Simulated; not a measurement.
TlPt:

```
CELL_PARAMETERS angstrom
5.60500 0.00000 0.00000
-2.80250 4.85407 0.00000
0.00000 0.00000 4.63900
ATOMIC_POSITIONS crystal
Tl 0.00000 0.50000 0.00000
Tl 0.50000 0.50000 0.00000
Tl 0.50000 0.00000 0.00000
Pt 0.66667 0.33333 0.50000
Pt 0.33333 0.66667 0.50000
Pt 0.00000 0.00000 0.00000
```

- Program: an electronic-structure code
- Task: relaxation of cell and atoms
- Functional: PBE
- Potentials or basis: built-in PAW
- Cutoff: 420 eV (not typed: the program's choice for these potentials)
- k mesh: 6 × 6 × 6
- Occupations: fermi-dirac, width 0.05 eV
- Spin: no spin polarisation

At the start: volume 21.04 Å³/atom.

Question: How do energy, volume and symmetry change on relaxing?

Answer: It ends after 15 steps and the volume is 25.33 Å³/atom (+20.4 %); space group P6/mmm (No. 191, to 0.05 Å).

Step by step:
```csv
step,energy change (eV),largest force (eV/Å),volume (Å³)
1,0.0000,0.0000,126.21
2,-0.8020,0.0000,139.92
3,-1.0364,0.0000,142.44
4,-1.2598,0.0000,143.66
5,-1.3221,0.0000,144.33
6,-1.3212,0.0000,146.80
7,-1.3243,0.0000,145.57
8,-1.3729,0.0000,145.57
9,-1.3902,0.0000,147.26
10,-1.4055,0.0000,149.35
11,-1.4080,0.0000,152.97
12,-1.4204,0.0000,151.24
13,-1.4219,0.0000,152.19
14,-1.4224,0.0000,151.97
15,-1.4244,0.0000,151.97
```

Final structure:
```
CELL_PARAMETERS angstrom
6.74812 0.00000 0.00000
-3.37406 5.84404 0.00000
0.00000 0.00000 3.85368
ATOMIC_POSITIONS crystal
Tl 0.00000 0.50000 0.00000
Tl 0.50000 0.50000 0.00000
Tl 0.50000 0.00000 0.00000
Pt 0.66667 0.33333 0.50000
Pt 0.33333 0.66667 0.50000
Pt 0.00000 0.00000 0.00000
```

Caveat: the volume moved by over 15 %; the plane-wave basis is chosen anew once the cell has moved, so the energies of steps on either side of that aren't comparable.

Time and hardware: the PBE cell relaxation behind this (6 atoms in its input) took 1.8 min (wall time) on 2 threads of Arm Neoverse V1, with a peak memory of 0.54 GiB. Command: `dft run input.yaml --threads 2 --pin off --max-ram 5632MiB --backend cpu --events-out ev --progress --plain --runs-dir out`. The host was shared, and the program was a development build.
